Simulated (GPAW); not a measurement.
Crystal: Zr3S2.

```
Zr S
1.0
     2.90254    1.67578    3.48777
    -2.90254    1.67578    3.48777
     0.00000   -3.35156    3.48777
Zr S
3 2
Direct
  0.83873 0.50000 0.16127
  0.50000 0.16127 0.83873
  0.16127 0.83873 0.50000
  0.66502 0.66502 0.66502
  0.33498 0.33498 0.33498
```

The cell comes from a database or a generator and needn't be the stable form of this composition.

| Quantity | Value |
| --- | --- |
| Program | GPAW 26.7.0 |
| Task | relaxation of cell and atoms |
| Functional | PBEsol |
| Dispersion | D3(BJ)+ATM |
| Potentials or basis | PAW data sets generated in the run's folder for this functional |
| Cutoff | 600 eV |
| Basis | pw |
| k mesh | 4 × 4 × 4 |
| Occupations | fermi-dirac, width 0.05 eV |
| Spin | no spin polarisation |

At the start: pressure -8.8 GPa; volume 20.36 Å³/atom.

**Question.** Where does the relaxation end?

**Answer.** Over 12 steps the energy falls by 41.4 meV/atom and the volume is 18.89 Å³/atom (-7.2 %); space group R32 (No. 155, to 0.05 Å).

The path:
| step | energy change (eV) | largest force (eV/Å) | pressure (GPa) | volume (Å³) |
| --- | --- | --- | --- | --- |
| 1 | 0.0000 | 0.1227 | -8.82 | 101.79 |
| 2 | -0.0502 | 0.0782 | -7.80 | 100.81 |
| 3 | -0.1979 | 0.2417 | 0.61 | 94.35 |
| 4 | -0.2012 | 0.1657 | -0.17 | 94.82 |
| 5 | -0.2031 | 0.0944 | -0.34 | 94.88 |
| 6 | -0.2047 | 0.0949 | -0.22 | 94.72 |
| 7 | -0.2052 | 0.0989 | -0.06 | 94.58 |
| 8 | -0.2059 | 0.0745 | 0.15 | 94.39 |
| 9 | -0.2064 | 0.0296 | 0.20 | 94.33 |
| 10 | -0.2067 | 0.0102 | 0.10 | 94.38 |
| 11 | -0.2068 | 0.0152 | 0.01 | 94.44 |
| 12 | -0.2068 | 0.0163 | -0.03 | 94.47 |

Final structure:
```cif
data_structure
_symmetry_space_group_name_H-M 'P 1'
_symmetry_Int_Tables_number 1
_cell_length_a 4.7232
_cell_length_b 4.7232
_cell_length_c 4.7232
_cell_angle_alpha 73.503
_cell_angle_beta 73.503
_cell_angle_gamma 73.503
_cell_volume 94.47
loop_
_atom_site_label
_atom_site_type_symbol
_atom_site_fract_x
_atom_site_fract_y
_atom_site_fract_z
_atom_site_occupancy
Zr1 Zr 0.84074 0.50000 0.15926 1
Zr2 Zr 0.50000 0.15926 0.84074 1
Zr3 Zr 0.15926 0.84074 0.50000 1
S1 S 0.66384 0.66384 0.66384 1
S2 S 0.33616 0.33616 0.33616 1
```

Caveat: the real-space grid changes only in steps as the cell moves; pairwise dispersion overbinds metals, which lowers pressure and volume.

Cost: the GPAW run behind this (5 atoms in its input) took 3.5 min (wall time) on one thread of Intel Xeon 6975P-C (Granite Rapids). The host was shared with other jobs, which can slow a run.
